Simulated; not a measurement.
# TiCrP2 (P-3m1): further runs, part 2 of 2

## 4. Single point, LDA, collinear spin, ferromagnetic start, 14.25 Å³/atom (volume scaled by 0.96)

Contents of input.yaml:

```yaml
crystal:
  lattice:
    - [3.4065634934, 0.0, 0.0]
    - [-1.7032817467, 2.9501705249, 0.0]
    - [0.0, 0.0, 5.670008991]
  atoms:
    - { symbol: Cr, position: [0.0, 0.0, 0.5], spin: 3.0 }
    - { symbol: Ti, position: [0.0, 0.0, 0.0], spin: 1.0 }
    - { symbol: P, position: [0.6666666667, 0.3333333333, 0.733854] }
    - { symbol: P, position: [0.3333333333, 0.6666666667, 0.266146] }
hamiltonian:
  xc: lda
  pseudopotentials: { kind: paw }
magnetization:
  spin_polarized: true
kpoints:
  mp_grid: { grid: [9, 9, 5] }
scf:
  occupations: { method: fermi_dirac, width: 0.05 }
output:
  forces: true
  stress: true
  eigenvalues: true
  write_density: true
  write_potential: true
  elf: true
  volumetric_format: npy
```

Started as:

```sh
$ dft run input.yaml --threads 2 --pin off --max-ram 5632MiB --backend cpu --events-out ev --progress --plain --runs-dir out
```

Wall time 8.2 s (2 threads of Arm Neoverse V1, shared host); peak memory 0.43 GiB.

Results (log left out):

```yaml
Free_energy: -7228.5635 eV
Pressure: -6.0 GPa
Largest_force: 0.240 eV/Å
Band_gap_on_the_k_mesh: none (metal or under the smearing width)
Net_moment: 1.55 μB per cell
Absolute_moment: 1.75 μB per cell
Site_moments: Cr +1.36; Ti +0.08; P -0.04 μB
```

Caveat: a cell with one magnetic atom can't hold antiferromagnetic order, which such compounds often take; the PAW data sets come from PBE, with cores solved anew for the run's functional, which leaves a small shift of forces and pressure.

## 5. Single point, LDA, collinear spin, ferromagnetic start, 14.54 Å³/atom (volume scaled by 0.98)

Edit input.yaml of step 4 so:

```diff
@@ -2,5 +2,5 @@
   lattice:
-    - [3.4065634934, 0.0, 0.0]
-    - [-1.7032817467, 2.9501705249, 0.0]
-    - [0.0, 0.0, 5.670008991]
+    - [3.4300577772, 0.0, 0.0]
+    - [-1.7150288885, 2.9705171715, 0.0]
+    - [0.0, 0.0, 5.709113737]
   atoms:
@@ -23,5 +23 @@
   eigenvalues: true
-  write_density: true
-  write_potential: true
-  elf: true
-  volumetric_format: npy
```

Started as:

```sh
$ dft run input.yaml --threads 2 --pin off --max-ram 5632MiB --backend cpu --events-out ev --progress --plain --runs-dir out
```

Run time: 6.9 s. Hardware: 2 threads of Arm Neoverse V1, shared host; peak memory 0.43 GiB.

Results (log left out):

```
Free energy            : -7228.5116 eV
Pressure               : -8.0 GPa
Largest force          : 0.196 eV/Å
Band gap on the k mesh : none (metal or under the smearing width)
Net moment             : 1.82 μB per cell
Absolute moment        : 2.04 μB per cell
Site moments           : Cr +1.59; Ti +0.10; P -0.04 μB
```

Caveat: a cell with one magnetic atom can't hold antiferromagnetic order, which such compounds often take; the PAW data sets come from PBE, with cores solved anew for the run's functional, which leaves a small shift of forces and pressure.

## 6. Single point, LDA, collinear spin, ferromagnetic start, 14.84 Å³/atom

Edit input.yaml of step 5 so:

```diff
@@ -2,5 +2,5 @@
   lattice:
-    - [3.4300577772, 0.0, 0.0]
-    - [-1.7150288885, 2.9705171715, 0.0]
-    - [0.0, 0.0, 5.709113737]
+    - [3.4532345463, 0.0, 0.0]
+    - [-1.7266172731, 2.9905888423, 0.0]
+    - [0.0, 0.0, 5.74769]
   atoms:
```

Potentials or basis: built-in PAW.

Started as:

```sh
$ dft run input.yaml --threads 2 --pin off --max-ram 5632MiB --backend cpu --events-out ev --progress --plain --runs-dir out
```

Wall time 7.2 s (2 threads of Arm Neoverse V1, shared host); peak memory 0.43 GiB.

The run converged. Its results:

| Property | Result |
| --- | --- |
| Free energy | -7228.4454 eV |
| Pressure | -9.8 GPa |
| Largest force | 0.158 eV/Å |
| Band gap on the k mesh | none (metal or under the smearing width) |
| Net moment | 2.06 μB per cell |
| Absolute moment | 2.29 μB per cell |
| Site moments | Cr +1.79; Ti +0.11; P -0.04 μB |

Caveat: a cell with one magnetic atom can't hold antiferromagnetic order, which such compounds often take; the PAW data sets come from PBE, with cores solved anew for the run's functional, which leaves a small shift of forces and pressure.

## 7. Single point, LDA, collinear spin, ferromagnetic start, 15.14 Å³/atom (volume scaled by 1.02)

Edit input.yaml of step 6 so:

```diff
@@ -2,5 +2,5 @@
   lattice:
-    - [3.4532345463, 0.0, 0.0]
-    - [-1.7266172731, 2.9905888423, 0.0]
-    - [0.0, 0.0, 5.74769]
+    - [3.4761043157, 0.0, 0.0]
+    - [-1.7380521578, 3.0103946436, 0.0]
+    - [0.0, 0.0, 5.7857552815]
   atoms:
```

Started as:

```sh
$ dft run input.yaml --threads 2 --pin off --max-ram 5632MiB --backend cpu --events-out ev --progress --plain --runs-dir out
```

Wall time 7.6 s (2 threads of Arm Neoverse V1, shared host); peak memory 0.44 GiB.

The run converged. Its results:

- Free energy: -7228.3656 eV
- Pressure: -11.7 GPa
- Largest force: 0.129 eV/Å
- Band gap on the k mesh: none (metal or under the smearing width)
- Net moment: 2.22 μB per cell
- Absolute moment: 2.48 μB per cell
- Site moments: Cr +1.93; Ti +0.13; P -0.05 μB

Caveat: a cell with one magnetic atom can't hold antiferromagnetic order, which such compounds often take; the PAW data sets come from PBE, with cores solved anew for the run's functional, which leaves a small shift of forces and pressure.

## 8. Single point, LDA, collinear spin, ferromagnetic start, 15.43 Å³/atom (volume scaled by 1.04)

Edit input.yaml of step 7 so:

```diff
@@ -2,5 +2,5 @@
   lattice:
-    - [3.4761043157, 0.0, 0.0]
-    - [-1.7380521578, 3.0103946436, 0.0]
-    - [0.0, 0.0, 5.7857552815]
+    - [3.4986770542, 0.0, 0.0]
+    - [-1.749338527, 3.0299432085, 0.0]
+    - [0.0, 0.0, 5.8233261737]
   atoms:
```

Started as:

```sh
$ dft run input.yaml --threads 2 --pin off --max-ram 5632MiB --backend cpu --events-out ev --progress --plain --runs-dir out
```

Wall time 8.2 s (2 threads of Arm Neoverse V1, shared host); peak memory 0.43 GiB.

Results (log left out):

| Property | Result |
| --- | --- |
| Free energy | -7228.2725 eV |
| Pressure | -13.4 GPa |
| Largest force | 0.102 eV/Å |
| Band gap on the k mesh | none (metal or under the smearing width) |
| Net moment | 2.35 μB per cell |
| Absolute moment | 2.62 μB per cell |
| Site moments | Cr +2.04; Ti +0.14; P -0.05 μB |

Caveat: a cell with one magnetic atom can't hold antiferromagnetic order, which such compounds often take; the PAW data sets come from PBE, with cores solved anew for the run's functional, which leaves a small shift of forces and pressure.

## 9. Single point, LDA, collinear spin, ferromagnetic start, 15.73 Å³/atom (volume scaled by 1.06)

Edit input.yaml of step 8 so:

```diff
@@ -2,5 +2,5 @@
   lattice:
-    - [3.4986770542, 0.0, 0.0]
-    - [-1.749338527, 3.0299432085, 0.0]
-    - [0.0, 0.0, 5.8233261737]
+    - [3.5209622222, 0.0, 0.0]
+    - [-1.7604811111, 3.0492427302, 0.0]
+    - [0.0, 0.0, 5.8604184233]
   atoms:
@@ -23 +23,5 @@
   eigenvalues: true
+  write_density: true
+  write_potential: true
+  elf: true
+  volumetric_format: npy
```

Potentials or basis: built-in PAW.

Started as:

```sh
$ dft run input.yaml --threads 2 --pin off --max-ram 5632MiB --backend cpu --events-out ev --progress --plain --runs-dir out
```

Wall time 9.3 s (2 threads of Arm Neoverse V1, shared host); peak memory 0.44 GiB.

Results (log left out):

```yaml
Free_energy: -7228.1669 eV
Pressure: -15.1 GPa
Largest_force: 0.077 eV/Å
Band_gap_on_the_k_mesh: none (metal or under the smearing width)
Net_moment: 2.45 μB per cell
Absolute_moment: 2.74 μB per cell
Site_moments: Cr +2.13; Ti +0.14; P -0.06 μB
```

Caveat: a cell with one magnetic atom can't hold antiferromagnetic order, which such compounds often take; the PAW data sets come from PBE, with cores solved anew for the run's functional, which leaves a small shift of forces and pressure.

## 10. Equation of state, LDA, collinear spin, ferromagnetic start

No new run: the results of the series are fitted here.

What came out:

```yaml
Equilibrium_volume: "13.47 Å³/atom (rough: see the caveat)"
Bulk_modulus_at_fixed_shape_and_positions: 111 GPa (rough)
```

Energy against volume, from the lowest point:
| volume (Å³/atom) | energy (meV/atom) |
| --- | --- |
| 13.949 | 0.00 |
| 14.246 | 8.84 |
| 14.543 | 21.83 |
| 14.839 | 38.38 |
| 15.136 | 58.32 |
| 15.433 | 81.60 |
| 15.730 | 108.00 |

Caveat: the fit is doubtful: noisy points or a state that changes with volume; the minimum lies near or beyond the end of the volumes run; the cell was scaled at fixed shape and fractional positions, which overstates the stiffness of a crystal with free parameters, most of all of layers and chains.

## 11. Band structure, r2SCAN, collinear spin, ferromagnetic start

Contents of input.yaml:

```yaml
crystal:
  lattice:
    - [3.4532345463, 0.0, 0.0]
    - [-1.7266172731, 2.9905888423, 0.0]
    - [0.0, 0.0, 5.74769]
  atoms:
    - { symbol: Cr, position: [0.0, 0.0, 0.5], spin: 3.0 }
    - { symbol: Ti, position: [0.0, 0.0, 0.0], spin: 1.0 }
    - { symbol: P, position: [0.6666666667, 0.3333333333, 0.733854] }
    - { symbol: P, position: [0.3333333333, 0.6666666667, 0.266146] }
hamiltonian:
  xc: r2scan
  pseudopotentials: { kind: paw }
magnetization:
  spin_polarized: true
kpoints:
  mp_grid: { grid: [9, 9, 5] }
  band_path:
    path:
      - [[0.0, 0.0, 0.0], [0.5, 0.0, 0.0], [0.3333333333, 0.3333333333, 0.0], [0.0, 0.0, 0.0], [0.0, 0.0, 0.5], [0.5, 0.0, 0.5], [0.3333333333, 0.3333333333, 0.5], [0.0, 0.0, 0.5]]
      - [[0.5, 0.0, 0.5], [0.5, 0.0, 0.0]]
      - [[0.3333333333, 0.3333333333, 0.0], [0.3333333333, 0.3333333333, 0.5]]
    npoints: 14
scf:
  occupations: { method: fermi_dirac, width: 0.05 }
  n_extra_bands: 10
output:
  forces: true
  stress: true
  eigenvalues: true
  fatbands: false
```

Potentials or basis: built-in PAW.

Started as:

```sh
$ dft run input.yaml --threads 2 --pin off --max-ram 5632MiB --backend cpu --events-out ev --progress --plain --runs-dir out
```

What it wrote:

```text
Warning: RAYON_NUM_THREADS=2 ignored (pool sized by the plan → 2); use --threads N
scf.n_extra_bands = 10 over 18 filled bands (N_el = 36.0): the run solves 28 bands
Engine: dft, aarch64-unknown-linux-gnu
Pseudopotentials: kind: paw
Pseudopotential: Cr, paw, valence charge 14, recommended cutoff 500 eV (meta_gga), Cr.paw
Pseudopotential: Ti, paw, valence charge 12, recommended cutoff 500 eV (meta_gga), Ti.paw
Pseudopotential: P, paw, valence charge 5, recommended cutoff 500 eV (meta_gga), P.paw
Functional definition: r2SCAN
  parameter k0 = 0.174
  parameter k1 = 0.065
  parameter a1 = 4.9479
  exchange = r2scan_x(k0 = k0, k1 = k1, a1 = a1)
  correlation = r2scan_c
Crystal: 4 atoms, lattice volume = 59.358 Å³
Basis set: ecut = 500 eV, 1521 PW (Γ), exchange–correlation on 108×108×180 points (64 copies of the dense FFT grid, shifted against one another)
Bands: 28, of which v1, the nominal top of the filled ones, is band 18 counted from 1 (17 counted from 0)
Symmetry: 12 space group operations
Space group: P-3m1 (ITA 164), of the structure as read, at distance tolerance 3.9e-5 Å
Magnetic group: BNS 164.85 (UNI 1315), of the structure as read, at distance tolerance 3.9e-5 Å
k-points: 50 of 405
Non-local potential: Cr, projectors of the file, l = 0: 3, l = 1: 2, l = 2: 3, l = 3: 1
Non-local potential: Ti, projectors of the file, l = 0: 3, l = 1: 2, l = 2: 3, l = 3: 1
Non-local potential: P, projectors of the file, l = 0: 2, l = 1: 2, l = 2: 2
PAW form: soft (Blöchl's): semilocal exchange-correlation on the pseudo side does not see the compensation charge
PAW frozen core: Cr, regenerated for the run's functional (the file was generated under x = pbe(κ = 0.804, μ = 0.2195149727645171), c = pbe(β = 0.06672455060314922))
PAW frozen core: Ti, regenerated for the run's functional (the file was generated under x = pbe(κ = 0.804, μ = 0.2195149727645171), c = pbe(β = 0.06672455060314922))
PAW frozen core: P, regenerated for the run's functional (the file was generated under x = pbe(κ = 0.804, μ = 0.2195149727645171), c = pbe(β = 0.06672455060314922))
[... 28 lines left out ...]
SCF iter  18: F=-7409.067359 eV  HF=-7409.067359 eV  |F-HF|=3.72e-8  |Δ(HF+E_count)|=   2.75e-8  Δρ=3.93e-6 (↑3.93e-6 ↓3.53e-6)  dr2=6.85e-9  dr2_τ=3.61e-10  dr2_m=6.29e-9  M=2.728 μB ∫|m|=3.206 μB  ethr=2.79e-11  ⟨swp⟩=9.1  Hψ=11917  notcnv=0
SCF 1 converged in 18 iterations: F = -7409.067359 eV  dr2 = 6.85e-9
this state was not tested for a lower state beside it, because the mixer in use, unlike msr1, does not test its closes by its own steps (another_mixer; see scf.mixing.algorithm and scf.lower_state_search)
NSCF: frozen V_eff on 129 k-points
SCF converged after 18 iterations
Magnetization: 2.7281 μB (19.3641 up, 16.6359 down)
Absolute magnetization: 3.2179 μB (∫|ρ↑−ρ↓|, with the PAW one-centre terms)
Spin contamination: 0.1927 ħ² per cell (⟨S²⟩ above its minimum at these occupations)
Per-site moments (μB) at R_I (Å): [(2.496550395276992, 0.9918547117998783), (0.09740362269704515, 1.0365986796037236), (-0.07834443790370448, 0.9918547117998783), (-0.07834443790370428, 0.9918547117998785)]
Free energy (F): -7409.067359 eV
Harris-Foulkes:  -7409.067359 eV  (|F-HF|=3.72e-8)
Internal energy: -7409.050414 eV  (E = F + TS)
E sigma→0 (E₀):  -7409.058887 eV
Entropy (-TS):   -0.016945 eV (-4.236 meV/atom)
Fermi energy:    12.838488 eV
--- Per-component energies (eV) ---
  E_band       = -374.029350
  E_kinetic    = 762.139631
  E_local      = -2741.929852  (includes V_loc(G=0)·N_el)
  E_nonlocal   = 156.306108
  E_hartree    = 1168.116670
  E_xc         = -350.397306
  E_vxc        = -467.139567  (∫ρ·V_xc dr)
  E_paw        = -3414.134701  (= ΣΔE_a)
  E_vpaw       = -447.202884  (= ΣTr[D̂ρ^β])
  E_aug_tail   = 0.000293  (compensation charges beyond the density's cutoff)
  E_vtau       = 27.566026  (kinetic-family band-sum trace: ∫τ·v_τ [+ j·A + Jᵃ·Aᵃ] dr)
  E_ewald      = -2988.443789
  E_core_change = -0.707469  (= ΣΔE_core)
  E_smearing   = -0.016945  (= −TS)
  E_closure    = -0.000000  (closes the sum)
  Σ components = -7409.067359   (vs F -7409.067359, Δ=0.00e0)
--- Forces (eV/Å), atoms counted from 1 ---
  atom   1  Cr     0.00000000     0.00000000     0.00000000
  atom   2  Ti    -0.00000000     0.00000000     0.00000000
  atom   3  P      0.00000000    -0.00000000     0.25826517
  atom   4  P     -0.00000000     0.00000000    -0.25826517
  max |Σ_I F_I| component: 5.55e-17 eV/Å
--- Stress (GPa, compression-positive) ---
        2.922612      -0.000000       0.000000
       -0.000000       2.922612       0.000000
        0.000000       0.000000       2.893912
  P = ⅓ Tr σ = 2.9130 GPa (29.130 kbar)
--- Band table (eV; the first three rows and the last of 100) ---
  k-point 0 ↑: bands = ["-62.9390", "-46.7412", "-33.1391", "-33.1391", "-33.0912", "-21.9673", "-21.9673", "-21.8752", "-0.7660", "2.0600", "5.9165", "9.0779", "9.0779", "10.1410", "10.6198", "10.6198", "12.2258", "12.2258", "13.6123", "13.7452", "13.7452", "13.9518", "13.9518", "15.1788", "17.9645", "18.1104", "18.1104", "20.5076"]
  k-point 1 ↑: bands = ["-62.9390", "-46.7412", "-33.1391", "-33.1391", "-33.0909", "-21.9673", "-21.9673", "-21.8764", "-0.6017", "1.6047", "6.5653", "9.1831", "9.1831", "10.0509", "10.6570", "10.6570", "11.7068", "11.7068", "13.0927", "13.5778", "13.5778", "14.7128", "14.7128", "14.9112", "17.8453", "17.8453", "18.4296", "20.8033"]
  k-point 2 ↑: bands = ["-62.9390", "-46.7412", "-33.1391", "-33.1391", "-33.0903", "-21.9674", "-21.9674", "-21.8785", "-0.1616", "0.8046", "7.8725", "9.4076", "9.4076", "9.4800", "10.7492", "10.7492", "11.0324", "11.0324", "12.4504", "13.4263", "13.4263", "14.4794", "15.8617", "15.8617", "17.1429", "17.1429", "19.4642", "20.8042"]
  k-point 49 ↓: bands = ["-59.4801", "-46.5967", "-29.7870", "-29.6051", "-29.6051", "-21.8775", "-21.8775", "-21.7883", "2.1885", "2.1885", "7.6128", "7.6128", "7.9973", "8.8562", "9.7794", "9.7794", "13.6704", "13.6704", "14.2443", "14.7575", "15.2782", "15.2782", "15.9285", "15.9285", "18.1576", "18.1576", "20.5489", "20.5622"]
```

Run time: 35 s. Hardware: 2 threads of Arm Neoverse V1, shared host; peak memory 0.64 GiB.

What came out:

```yaml
Free_energy: -7409.0674 eV
Pressure: 2.9 GPa
Largest_force: 0.258 eV/Å
Band_gap_on_the_k_mesh: none (metal or under the smearing width)
Net_moment: 2.73 μB per cell
Absolute_moment: 3.22 μB per cell
Site_moments: Cr +2.50; Ti +0.10; P -0.08 μB
```

Forces on the atoms (eV/Å):
```
Cr   0.000  0.000  0.000
Ti   0.000  0.000  0.000
P    0.000  0.000  0.258
P    0.000  0.000 -0.258
```

Levels at the corners of the path, in eV from the Fermi level:
Spin up:
| point | band 17 | band 18 | band 19 | band 20 | band 21 | band 22 |
| --- | --- | --- | --- | --- | --- | --- |
| Γ | -0.61 | -0.61 | 0.77 | 0.91 | 0.91 | 1.11 |
| M | -1.66 | -1.29 | -0.97 | -0.36 | 0.27 | 1.90 |
| K | -1.50 | -1.00 | -1.00 | 0.22 | 0.22 | 1.85 |
| Γ | -0.61 | -0.61 | 0.77 | 0.91 | 0.91 | 1.11 |
| A | -1.98 | -1.98 | -0.47 | 0.56 | 0.56 | 1.57 |
| L | -2.12 | -1.29 | -0.90 | -0.53 | 1.85 | 2.16 |
| H | -1.42 | -1.39 | -1.39 | 0.67 | 0.67 | 1.70 |
| A | -1.98 | -1.98 | -0.47 | 0.56 | 0.56 | 1.57 |
| L | -2.12 | -1.29 | -0.90 | -0.53 | 1.85 | 2.16 |
| M | -1.66 | -1.29 | -0.97 | -0.36 | 0.27 | 1.90 |
| K | -1.50 | -1.00 | -1.00 | 0.22 | 0.22 | 1.85 |
| H | -1.42 | -1.39 | -1.39 | 0.67 | 0.67 | 1.70 |
Spin down:
```csv
point,band 12,band 13,band 14,band 15,band 16,band 17,band 18,band 19,band 20,band 21
Γ,-3.07,-3.07,-1.32,0.10,0.10,0.46,0.46,0.67,0.84,0.84
M,-4.32,-3.86,-3.39,-3.16,-1.64,-1.47,1.10,1.38,2.02,2.31
K,-4.97,-4.97,-3.44,-3.44,-2.82,0.91,1.33,1.33,1.97,1.97
Γ,-3.07,-3.07,-1.32,0.10,0.10,0.46,0.46,0.67,0.84,0.84
A,-3.65,-2.23,-2.23,-1.97,-1.97,0.81,0.81,1.29,1.42,1.42
L,-5.99,-3.14,-2.76,-2.64,-2.43,-0.43,0.41,2.01,2.37,2.47
H,-5.25,-4.55,-4.31,-3.02,-3.02,0.79,0.79,1.56,1.77,2.50
A,-3.65,-2.23,-2.23,-1.97,-1.97,0.81,0.81,1.29,1.42,1.42
L,-5.99,-3.14,-2.76,-2.64,-2.43,-0.43,0.41,2.01,2.37,2.47
M,-4.32,-3.86,-3.39,-3.16,-1.64,-1.47,1.10,1.38,2.02,2.31
K,-4.97,-4.97,-3.44,-3.44,-2.82,0.91,1.33,1.33,1.97,1.97
H,-5.25,-4.55,-4.31,-3.02,-3.02,0.79,0.79,1.56,1.77,2.50
```

Caveat: the magnetic or orbital state may not be the lowest; a cell with one magnetic atom can't hold antiferromagnetic order, which such compounds often take; the PAW data sets come from PBE, with cores solved anew for the run's functional, which leaves a small shift of forces and pressure.

## 12. Overview

| task | level | cutoff (eV) | points for each segment of the path | gap on the mesh (eV) | pressure (GPa) | moment (μB) | largest force (eV/Å) |
| --- | --- | --- | --- | --- | --- | --- | --- |
| band structure | LDA | 420 | 14 | none | -9.8 | 2.06 | 0.16 |
| equation of state | LDA | 420 | - | - | - | - | - |
| band structure | r2SCAN | 500 | 14 | none | 2.9 | 2.73 | 0.26 |

Alike in all rows: potentials or basis built-in PAW; spin collinear, ferromagnetic start; cell as given; k mesh 9 × 9 × 5; smearing fermi-dirac 0.05 eV.

Caveats: a cell with one magnetic atom can't hold antiferromagnetic order, which such compounds often take (some runs); the PAW data sets come from PBE, with cores solved anew for the run's functional, which leaves a small shift of forces and pressure (some runs); the fit is doubtful: noisy points or a state that changes with volume (some runs); the minimum lies near or beyond the end of the volumes run (some runs); the cell was scaled at fixed shape and fractional positions, which overstates the stiffness of a crystal with free parameters, most of all of layers and chains (some runs); the magnetic or orbital state may not be the lowest (some runs).

Absolute energies hang on the potentials; compare differences alone.
